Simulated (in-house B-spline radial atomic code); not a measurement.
**At³⁰⁺: binding energies from hole states**

Aim: binding energies of the shells of At³⁰⁺, from runs with electrons taken out, set against the orbital energies of the parent.

Method: Dirac-Hartree-Fock, average of configuration, Fermi nucleus, basis-set limit. Code: in-house B-spline radial atomic code version 1.

**1. The system**

```
element       : astatine (Z = 85)
charge        : +30
electrons     : 55
configuration : [Kr] 4d10 4f9
Hamiltonian   : Dirac-Coulomb
nucleus       : Fermi, rms radius 5.539 fm
```

Outer shells as boxes (Hund's rule):

[Kr] 4d10 4f9
```
[Kr] core
4d [↑↓][↑↓][↑↓][↑↓][↑↓]
4f [↑↓][↑↓][↑ ][↑ ][↑ ][↑ ][↑ ]
```

The boxes draw the filling by Hund's rule, which heavy ions in jj coupling don't follow; these runs average over all states of the configuration.

The run's settings:

```ini
Z = 85
electrons = 55.0
configuration = [Kr] 4d10 4f9
hamiltonian = dirac
method = hf
spin_polarised = False
nucleus = fermi
rms_radius = 5.539118752509976
mass_number = 210
atomic_mass = 209.987147423
speed_of_light = 137.035999084
```

The reference is known from an earlier run: -22472.918751 hartree in all. Up to eight levels, counted from the top:

| orbital | occupation | energy (eV) | <r> (bohr) |
| --- | --- | --- | --- |
| 3d5/2 | 6 | -3796.04 | 0.1543 |
| 4s1/2 | 2 | -1977.88 | 0.3547 |
| 4p1/2 | 2 | -1836.92 | 0.3535 |
| 4p3/2 | 4 | -1675.40 | 0.3826 |
| 4d3/2 | 4 | -1446.05 | 0.3783 |
| 4d5/2 | 6 | -1414.54 | 0.3873 |
| 4f5/2 | 3.85714 | -1129.04 | 0.3692 |
| 4f7/2 | 5.14286 | -1121.06 | 0.3733 |

**2. The 1s hole**

Settings: those of step 1 with these lines changed.

```diff
@@ -1,4 +1,4 @@
 Z = 85
-electrons = 55.0
-configuration = [Kr] 4d10 4f9
+electrons = 54.0
+configuration = 1s1 2s2 2p6 3s2 3p6 3d10 4s2 4p6 4d10 4f9
 hamiltonian = dirac
```

Results of the run (chosen fields of its result record, rounded):

```text
{
  "status": "converged",
  "iterations": 9,
  "energy [hartree]": {"total": -18897.410229, "kinetic": 21991.0427451, "nuclear": -46650.4897254, "coulomb": 6061.02856706, "exact_exchange": -298.991815756},
  "breit [hartree]": {"gaunt": 16.42447, "retardation": -2.196709, "frequency_dependence": -0.3718124},
  "qed [hartree]": {"self_energy": 15.06492, "uehling": -3.237971, "wichmann_kroll": 0.1563015},
  "recoil [hartree]": 0.03136544,
  "total_with_corrections [hartree]": -18871.5396689,
  "orbitals [hartree, bohr; first row names the columns]": [
    ["name", "occ", "eps", "<r>"],
    ["1s1/2", 1.0, -3635.2709, 0.015257],
    ["2s1/2", 2.0, -699.74226, 0.062958],
    ["2p1/2", 2.0, -678.06495, 0.051286],
    ["2p3/2", 4.0, -578.29287, 0.060562],
    ["3s1/2", 2.0, -202.52063, 0.16287],
    ["3p1/2", 2.0, -191.68574, 0.15321],
    ["3p3/2", 4.0, -168.73711, 0.16973],
    ["3d3/2", 4.0, -149.98186, 0.14695],
    ["3d5/2", 6.0, -145.13991, 0.15197],
    ["4s1/2", 2.0, -75.767777, 0.34967],
    ["4p1/2", 2.0, -70.748193, 0.34721],
    ["4p3/2", 4.0, -64.496483, 0.37614],
    ["4d3/2", 4.0, -55.944772, 0.37095],
    ["4d5/2", 6.0, -54.707187, 0.37989],
    ["4f5/2", 3.8571, -43.975696, 0.36083],
    ["4f7/2", 5.1429, -43.658212, 0.36487]
  ],
  "sum_r [bohr^k]": {"-1": 548.8753, "1": 13.22637, "2": 4.724453},
  "energy_minus_base [hartree]": 3575.50852,
  "energy_minus_base_with_corrections [hartree]": 3554.97057
}
```

Run time: 0.82 s. Hardware: 1 thread, shared host.

energy_minus_base is the energy less that of the reference run.

**3. The 2s hole**

Settings: those of step 2 with these lines changed.

```diff
@@ -2,3 +2,3 @@
 electrons = 54.0
-configuration = 1s1 2s2 2p6 3s2 3p6 3d10 4s2 4p6 4d10 4f9
+configuration = 1s2 2s1 2p6 3s2 3p6 3d10 4s2 4p6 4d10 4f9
 hamiltonian = dirac
```

Results of the run:

```text
{
  "status": "converged",
  "iterations": 9,
  "energy [hartree]": {"total": -21790.5001353, "kinetic": 25589.7338409, "nuclear": -53240.4393586, "coulomb": 6199.86153271, "exact_exchange": -339.656150277},
  "breit [hartree]": {"gaunt": 29.49983, "retardation": -3.142046, "frequency_dependence": -0.6990385},
  "qed [hartree]": {"self_energy": 22.81164, "uehling": -5.077465, "wichmann_kroll": 0.2457642},
  "recoil [hartree]": 0.03344718,
  "total_with_corrections [hartree]": -21746.8280049,
  "orbitals [hartree, bohr; first row names the columns]": [
    ["name", "occ", "eps", "<r>"],
    ["1s1/2", 2.0, -3594.1519, 0.015287],
    ["2s1/2", 1.0, -695.23607, 0.06351],
    ["2p1/2", 2.0, -669.11003, 0.051788],
    ["2p3/2", 4.0, -572.40317, 0.060995],
    ["3s1/2", 2.0, -201.36591, 0.16347],
    ["3p1/2", 2.0, -190.30148, 0.15412],
    ["3p3/2", 4.0, -167.87094, 0.17045],
    ["3d3/2", 4.0, -149.7697, 0.14732],
    ["3d5/2", 6.0, -144.99701, 0.15228],
    ["4s1/2", 2.0, -75.471094, 0.35083],
    ["4p1/2", 2.0, -70.395747, 0.34876],
    ["4p3/2", 4.0, -64.27278, 0.37734],
    ["4d3/2", 4.0, -55.887843, 0.37146],
    ["4d5/2", 6.0, -54.668082, 0.38028],
    ["4f5/2", 3.8571, -44.033163, 0.36038],
    ["4f7/2", 5.1429, -43.71418, 0.36441]
  ],
  "sum_r [bohr^k]": {"-1": 626.4298, "1": 13.20185, "2": 4.732424},
  "energy_minus_base [hartree]": 682.418616,
  "energy_minus_base_with_corrections [hartree]": 679.682238
}
```

Run time: 0.82 s. Hardware: 1 thread, shared host.

**4. The 2p1/2 hole**

In configurations, a minus sign after the shell means j = l − 1/2 and a plus sign j = l + 1/2; the count of electrons follows.

Settings: those of step 3 with these lines changed.

```diff
@@ -2,3 +2,3 @@
 electrons = 54.0
-configuration = 1s2 2s1 2p6 3s2 3p6 3d10 4s2 4p6 4d10 4f9
+configuration = 1s2 2s2 2p-1 2p+4 3s2 3p6 3d10 4s2 4p6 4d10 4f9
 hamiltonian = dirac
```

Results of the run:

```text
{
  "status": "converged",
  "iterations": 9,
  "energy [hartree]": {"total": -21816.5879999, "kinetic": 25630.7144038, "nuclear": -53285.2967742, "coulomb": 6178.49444779, "exact_exchange": -340.500077364},
  "breit [hartree]": {"gaunt": 28.28353, "retardation": -2.991686, "frequency_dependence": -0.6800355},
  "qed [hartree]": {"self_energy": 24.16127, "uehling": -5.368476, "wichmann_kroll": 0.2588383},
  "recoil [hartree]": 0.03621026,
  "total_with_corrections [hartree]": -21772.8883489,
  "orbitals [hartree, bohr; first row names the columns]": [
    ["name", "occ", "eps", "<r>"],
    ["1s1/2", 2.0, -3598.3177, 0.015276],
    ["2s1/2", 2.0, -695.01107, 0.063289],
    ["2p1/2", 1.0, -672.30435, 0.051956],
    ["2p3/2", 4.0, -574.51571, 0.060892],
    ["3s1/2", 2.0, -201.7455, 0.16337],
    ["3p1/2", 2.0, -190.23082, 0.15395],
    ["3p3/2", 4.0, -168.11127, 0.17026],
    ["3d3/2", 4.0, -149.70608, 0.14734],
    ["3d5/2", 6.0, -145.14189, 0.1521],
    ["4s1/2", 2.0, -75.56205, 0.3505],
    ["4p1/2", 2.0, -70.386268, 0.34874],
    ["4p3/2", 4.0, -64.333346, 0.37702],
    ["4d3/2", 4.0, -55.874553, 0.37151],
    ["4d5/2", 6.0, -54.703801, 0.38001],
    ["4f5/2", 3.8571, -44.019536, 0.36049],
    ["4f7/2", 5.1429, -43.702327, 0.3645]
  ],
  "sum_r [bohr^k]": {"-1": 626.9621, "1": 13.20798, "2": 4.730851},
  "energy_minus_base [hartree]": 656.330752,
  "energy_minus_base_with_corrections [hartree]": 653.621894
}
```

Wall time 0.82 s (1 thread, shared host).

**5. The 2p3/2 hole**

Settings: those of step 4 with these lines changed.

```diff
@@ -2,3 +2,3 @@
 electrons = 54.0
-configuration = 1s2 2s2 2p-1 2p+4 3s2 3p6 3d10 4s2 4p6 4d10 4f9
+configuration = 1s2 2s2 2p-2 2p+3 3s2 3p6 3d10 4s2 4p6 4d10 4f9
 hamiltonian = dirac
```

Results of the run:

```text
{
  "status": "converged",
  "iterations": 9,
  "energy [hartree]": {"total": -21912.1381291, "kinetic": 25978.5077814, "nuclear": -53745.3007309, "coulomb": 6197.54571038, "exact_exchange": -342.890889977},
  "breit [hartree]": {"gaunt": 29.29005, "retardation": -2.990733, "frequency_dependence": -0.5385089},
  "qed [hartree]": {"self_energy": 24.11251, "uehling": -5.405828, "wichmann_kroll": 0.2609441},
  "recoil [hartree]": 0.03559645,
  "total_with_corrections [hartree]": -21867.374097,
  "orbitals [hartree, bohr; first row names the columns]": [
    ["name", "occ", "eps", "<r>"],
    ["1s1/2", 2.0, -3594.3144, 0.015281],
    ["2s1/2", 2.0, -694.01705, 0.063339],
    ["2p1/2", 2.0, -670.22234, 0.05178],
    ["2p3/2", 3.0, -573.68649, 0.061227],
    ["3s1/2", 2.0, -201.59533, 0.16347],
    ["3p1/2", 2.0, -190.38652, 0.15406],
    ["3p3/2", 4.0, -167.81687, 0.17028],
    ["3d3/2", 4.0, -149.84839, 0.14724],
    ["3d5/2", 6.0, -144.92652, 0.15234],
    ["4s1/2", 2.0, -75.52385, 0.35066],
    ["4p1/2", 2.0, -70.416725, 0.34867],
    ["4p3/2", 4.0, -64.262182, 0.37736],
    ["4d3/2", 4.0, -55.907967, 0.37132],
    ["4d5/2", 6.0, -54.654755, 0.38036],
    ["4f5/2", 3.8571, -44.032118, 0.36039],
    ["4f7/2", 5.1429, -43.711869, 0.36444]
  ],
  "sum_r [bohr^k]": {"-1": 632.3743, "1": 13.20359, "2": 4.732462},
  "energy_minus_base [hartree]": 560.780622,
  "energy_minus_base_with_corrections [hartree]": 559.136146
}
```

It took 0.81 s on 1 thread, shared host.

**6. The 3s hole**

Settings: those of step 5 with these lines changed.

```diff
@@ -2,3 +2,3 @@
 electrons = 54.0
-configuration = 1s2 2s2 2p-2 2p+3 3s2 3p6 3d10 4s2 4p6 4d10 4f9
+configuration = 1s2 2s2 2p6 3s1 3p6 3d10 4s2 4p6 4d10 4f9
 hamiltonian = dirac
```

Results of the run:

```text
{
  "status": "converged",
  "iterations": 9,
  "energy [hartree]": {"total": -22277.2076012, "kinetic": 26280.6066371, "nuclear": -54503.0371737, "coulomb": 6297.92138836, "exact_exchange": -352.698452946},
  "breit [hartree]": {"gaunt": 30.89681, "retardation": -3.266385, "frequency_dependence": -0.6806128},
  "qed [hartree]": {"self_energy": 23.90157, "uehling": -5.322252, "wichmann_kroll": 0.2571616},
  "recoil [hartree]": 0.03445825,
  "total_with_corrections [hartree]": -22231.3868544,
  "orbitals [hartree, bohr; first row names the columns]": [
    ["name", "occ", "eps", "<r>"],
    ["1s1/2", 2.0, -3584.5581, 0.015287],
    ["2s1/2", 2.0, -688.92221, 0.063562],
    ["2p1/2", 2.0, -663.40072, 0.051989],
    ["2p3/2", 4.0, -567.53517, 0.061231],
    ["3s1/2", 1.0, -200.55524, 0.16467],
    ["3p1/2", 2.0, -188.45224, 0.15502],
    ["3p3/2", 4.0, -166.31623, 0.17147],
    ["3d3/2", 4.0, -148.23645, 0.14852],
    ["3d5/2", 6.0, -143.60373, 0.15346],
    ["4s1/2", 2.0, -75.194694, 0.35162],
    ["4p1/2", 2.0, -70.107716, 0.35012],
    ["4p3/2", 4.0, -64.023506, 0.37871],
    ["4d3/2", 4.0, -55.651156, 0.37315],
    ["4d5/2", 6.0, -54.453932, 0.38189],
    ["4f5/2", 3.8571, -44.042078, 0.36098],
    ["4f7/2", 5.1429, -43.727735, 0.36494]
  ],
  "sum_r [bohr^k]": {"-1": 641.2876, "1": 13.15345, "2": 4.739879},
  "energy_minus_base [hartree]": 195.71115,
  "energy_minus_base_with_corrections [hartree]": 195.123388
}
```

Wall time 0.87 s (1 thread, shared host).

Radial density 4πr²n(r) and radial functions P(r) = rR(r):

| r (bohr) | 4πr²n | 3s1/2 | 4f7/2 |
| --- | --- | --- | --- |
| 0.00123 | 19.90 | 0.5153 | 0.0000 |
| 0.00178 | 32.44 | 0.6507 | 0.0000 |
| 0.00257 | 50.53 | 0.7977 | 0.0000 |
| 0.00371 | 74.14 | 0.9370 | 0.0000 |
| 0.00537 | 100.2 | 1.0281 | 0.0000 |
| 0.00775 | 120.4 | 0.9999 | 0.0001 |
| 0.0112 | 125.3 | 0.7567 | 0.0004 |
| 0.0162 | 115.5 | 0.2097 | 0.0014 |
| 0.0234 | 113.7 | -0.6134 | 0.0052 |
| 0.0338 | 139.5 | -1.4177 | 0.0182 |
| 0.0488 | 158.7 | -1.5608 | 0.0590 |
| 0.0705 | 135.9 | -0.4354 | 0.1716 |
| 0.102 | 135.9 | 1.5843 | 0.4338 |
| 0.147 | 139.3 | 2.7747 | 0.8994 |
| 0.212 | 85.81 | 2.0799 | 1.4660 |
| 0.307 | 93.64 | 0.7173 | 1.7524 |
| 0.443 | 64.18 | 0.1061 | 1.4042 |
| 0.640 | 10.91 | 0.0071 | 0.6622 |
| 0.925 | 0.3346 | 0.0003 | 0.1445 |
| 1.34 | 0.001047 | 0.0000 | 0.0098 |

Clear maxima of the radial density (full grid of the record): 0.011, 0.049, 0.12, 0.31 bohr.

**7. The 3p1/2 hole**

Settings: those of step 6 with these lines changed.

```diff
@@ -2,3 +2,3 @@
 electrons = 54.0
-configuration = 1s2 2s2 2p6 3s1 3p6 3d10 4s2 4p6 4d10 4f9
+configuration = 1s2 2s2 2p6 3s2 3p-1 3p+4 3d10 4s2 4p6 4d10 4f9
 hamiltonian = dirac
```

Results of the run:

```text
{
  "status": "converged",
  "iterations": 9,
  "energy [hartree]": {"total": -22288.8879226, "kinetic": 26297.3910771, "nuclear": -54523.9696687, "coulomb": 6290.8957781, "exact_exchange": -353.205109128},
  "breit [hartree]": {"gaunt": 30.65622, "retardation": -3.238371, "frequency_dependence": -0.6830514},
  "qed [hartree]": {"self_energy": 24.21068, "uehling": -5.388876, "wichmann_kroll": 0.2601218},
  "recoil [hartree]": 0.03508798,
  "total_with_corrections [hartree]": -22243.0361188,
  "orbitals [hartree, bohr; first row names the columns]": [
    ["name", "occ", "eps", "<r>"],
    ["1s1/2", 2.0, -3585.3397, 0.015286],
    ["2s1/2", 2.0, -689.48932, 0.0635],
    ["2p1/2", 2.0, -663.50962, 0.052032],
    ["2p3/2", 4.0, -567.9544, 0.061215],
    ["3s1/2", 2.0, -200.08653, 0.16422],
    ["3p1/2", 1.0, -189.1719, 0.15549],
    ["3p3/2", 4.0, -166.74387, 0.17133],
    ["3d3/2", 4.0, -148.07165, 0.14843],
    ["3d5/2", 6.0, -143.8243, 0.15337],
    ["4s1/2", 2.0, -75.284064, 0.35169],
    ["4p1/2", 2.0, -70.039768, 0.34987],
    ["4p3/2", 4.0, -64.06131, 0.37854],
    ["4d3/2", 4.0, -55.65798, 0.37308],
    ["4d5/2", 6.0, -54.477163, 0.38172],
    ["4f5/2", 3.8571, -44.017047, 0.36119],
    ["4f7/2", 5.1429, -43.746447, 0.36467]
  ],
  "sum_r [bohr^k]": {"-1": 641.5349, "1": 13.15824, "2": 4.73983},
  "energy_minus_base [hartree]": 184.030829,
  "energy_minus_base_with_corrections [hartree]": 183.474124
}
```

It took 0.81 s on 1 thread, shared host.

**8. The 3p3/2 hole**

Settings: those of step 7 with these lines changed.

```diff
@@ -2,3 +2,3 @@
 electrons = 54.0
-configuration = 1s2 2s2 2p6 3s2 3p-1 3p+4 3d10 4s2 4p6 4d10 4f9
+configuration = 1s2 2s2 2p6 3s2 3p-2 3p+3 3d10 4s2 4p6 4d10 4f9
 hamiltonian = dirac
```

Results of the run:

```text
{
  "status": "converged",
  "iterations": 9,
  "energy [hartree]": {"total": -22310.7538082, "kinetic": 26377.635044, "nuclear": -54635.6194528, "coulomb": 6301.44112403, "exact_exchange": -354.21052348},
  "breit [hartree]": {"gaunt": 30.86625, "retardation": -3.237814, "frequency_dependence": -0.645554},
  "qed [hartree]": {"self_energy": 24.20402, "uehling": -5.39877, "wichmann_kroll": 0.260673},
  "recoil [hartree]": 0.03491737,
  "total_with_corrections [hartree]": -22264.6700863,
  "orbitals [hartree, bohr; first row names the columns]": [
    ["name", "occ", "eps", "<r>"],
    ["1s1/2", 2.0, -3584.352, 0.015287],
    ["2s1/2", 2.0, -689.00465, 0.063516],
    ["2p1/2", 2.0, -663.34078, 0.051986],
    ["2p3/2", 4.0, -567.32434, 0.061282],
    ["3s1/2", 2.0, -199.8958, 0.16427],
    ["3p1/2", 2.0, -188.6873, 0.15504],
    ["3p3/2", 3.0, -166.64367, 0.17205],
    ["3d3/2", 4.0, -148.20213, 0.14857],
    ["3d5/2", 6.0, -143.40609, 0.15348],
    ["4s1/2", 2.0, -75.2527, 0.35185],
    ["4p1/2", 2.0, -70.109857, 0.35014],
    ["4p3/2", 4.0, -63.988948, 0.37833],
    ["4d3/2", 4.0, -55.642622, 0.37322],
    ["4d5/2", 6.0, -54.436276, 0.38205],
    ["4f5/2", 3.8571, -44.04091, 0.36104],
    ["4f7/2", 5.1429, -43.700938, 0.36528]
  ],
  "sum_r [bohr^k]": {"-1": 642.8485, "1": 13.15027, "2": 4.739849},
  "energy_minus_base [hartree]": 162.164943,
  "energy_minus_base_with_corrections [hartree]": 161.840156
}
```

Run time: 0.81 s. Hardware: 1 thread, shared host.

**9. The 3d3/2 hole**

Settings: those of step 8 with these lines changed.

```diff
@@ -2,3 +2,3 @@
 electrons = 54.0
-configuration = 1s2 2s2 2p6 3s2 3p-2 3p+3 3d10 4s2 4p6 4d10 4f9
+configuration = 1s2 2s2 2p6 3s2 3p6 3d-3 3d+6 4s2 4p6 4d10 4f9
 hamiltonian = dirac
```

Results of the run:

```text
{
  "status": "converged",
  "iterations": 9,
  "energy [hartree]": {"total": -22329.5317337, "kinetic": 26398.7619836, "nuclear": -54663.9527419, "coulomb": 6290.5015823, "exact_exchange": -354.842557737},
  "breit [hartree]": {"gaunt": 30.97449, "retardation": -3.270218, "frequency_dependence": -0.6764488},
  "qed [hartree]": {"self_energy": 24.25855, "uehling": -5.399167, "wichmann_kroll": 0.2607174},
  "recoil [hartree]": 0.03509277,
  "total_with_corrections [hartree]": -22283.3487191,
  "orbitals [hartree, bohr; first row names the columns]": [
    ["name", "occ", "eps", "<r>"],
    ["1s1/2", 2.0, -3584.2562, 0.015288],
    ["2s1/2", 2.0, -689.56002, 0.063517],
    ["2p1/2", 2.0, -663.59818, 0.05198],
    ["2p3/2", 4.0, -568.01707, 0.061236],
    ["3s1/2", 2.0, -200.4861, 0.16413],
    ["3p1/2", 2.0, -188.68433, 0.15497],
    ["3p3/2", 4.0, -166.87398, 0.17127],
    ["3d3/2", 3.0, -148.56632, 0.14922],
    ["3d5/2", 6.0, -144.00124, 0.15325],
    ["4s1/2", 2.0, -75.31292, 0.3516],
    ["4p1/2", 2.0, -70.130549, 0.35],
    ["4p3/2", 4.0, -64.074601, 0.37848],
    ["4d3/2", 4.0, -55.635941, 0.37244],
    ["4d5/2", 6.0, -54.502758, 0.38155],
    ["4f5/2", 3.8571, -43.988147, 0.36144],
    ["4f7/2", 5.1429, -43.753561, 0.36453]
  ],
  "sum_r [bohr^k]": {"-1": 643.1819, "1": 13.16201, "2": 4.740369},
  "energy_minus_base [hartree]": 143.387018,
  "energy_minus_base_with_corrections [hartree]": 143.161523
}
```

It took 0.81 s on 1 thread, shared host.

**10. Results**

| hole | ΔSCF (eV) | with Breit, QED, recoil (eV) | −ε of the parent (eV) | −ε less ΔSCF (eV) |
| --- | --- | --- | --- | --- |
| 1s | 97294.5 | 96735.7 | 97373.6 | 79.07 |
| 2s | 18569.6 | 18495.1 | 18610.1 | 40.59 |
| 2p1/2 | 17859.7 | 17786.0 | 17905.4 | 45.72 |
| 2p3/2 | 15259.6 | 15214.9 | 15300.7 | 41.12 |
| 3s | 5325.57 | 5309.58 | 5342.39 | 16.82 |
| 3p1/2 | 5007.73 | 4992.59 | 5025.78 | 18.04 |
| 3p3/2 | 4412.73 | 4403.90 | 4428.60 | 15.87 |
| 3d3/2 | 3901.76 | 3895.62 | 3920.55 | 18.79 |

**Reading.** Every ΔSCF value lies below −ε, since the other electrons relax into the hole: by 79.1 eV for 1s and 18.79 eV for 3d3/2. The difference of the 1s and 2p3/2 holes gives a Kα1 line at 81520.8 eV for this charge state (with Breit, QED and recoil). The spin-orbit splitting of the 2p hole is 2571.09 eV with those corrections. Values are for the free ion, measured from the vacuum level.
